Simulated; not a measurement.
InAs under changes of volume

One of the cells (28.529 Å³/atom); the others are scaled copies at fixed shape and fractional positions:

```
In As
1.0
     4.31140    0.00000    0.00000
    -2.15570    3.73378    0.00000
     0.00000    0.00000    7.08879
In As
2 2
Direct
  0.33333 0.66667 0.00059
  0.66667 0.33333 0.50059
  0.33333 0.66667 0.37491
  0.66667 0.33333 0.87491
```

Measurements of this composition are mostly on another form, of space group No. 216.

| Item | Value |
| --- | --- |
| Program | unnamed code |
| Functional | revPBE |
| Dispersion | D3(BJ) |
| Potentials or basis | built-in PAW |
| Cutoff | 420 eV (not typed: the program's choice for these potentials) |
| k mesh | 7 × 7 × 4 |
| Occupations | fermi-dirac, width 0.05 eV |
| Spin | no spin polarisation |

```csv
volume (Å³/atom),energy over the lowest point (meV/atom),pressure (GPa),largest force (eV/Å)
26.817,12.84,3.2,0.033
27.387,4.12,1.8,0.028
27.958,0.00,0.6,0.023
28.529,?,?,?
29.099,3.79,-1.5,0.013
29.670,10.86,-2.4,0.009
30.240,20.86,-3.2,0.004
```

Question: What does the run at 28.529 Å³/atom give?

Answer: Energy over the lowest point 0.03 meV/atom; pressure -0.6 GPa; largest force 0.018 eV/Å.

Worked out: A Birch-Murnaghan fit of order 3 (a polynomial in V^(-2/3)) to the other rows has its minimum at 28.23 Å³/atom with B0 = V·E''(V) = 54 GPa and B' = 4.5 at fixed shape and positions, which overstates the stiffness. It gives 0.05 meV/atom at 28.529 Å³/atom, against the run's 0.03, and -dE/dV = -0.6 GPa, against -0.6.

Energies are extrapolated to zero smearing.

Run times: 7 timed runs behind this (revPBE+D3(BJ) single point; inputs of 4 atoms) took 2.2 to 3.2 s of wall time each (median 2.6 s), on 2 threads of Intel Xeon Platinum 8581C (Emerald Rapids). Launch command: `dft run input.yaml --threads 2 --pin off --max-ram 5120MiB --backend cpu --events-out ev --progress --plain --runs-dir out`. The hosts were shared, so the times are rough. The program was a development build.
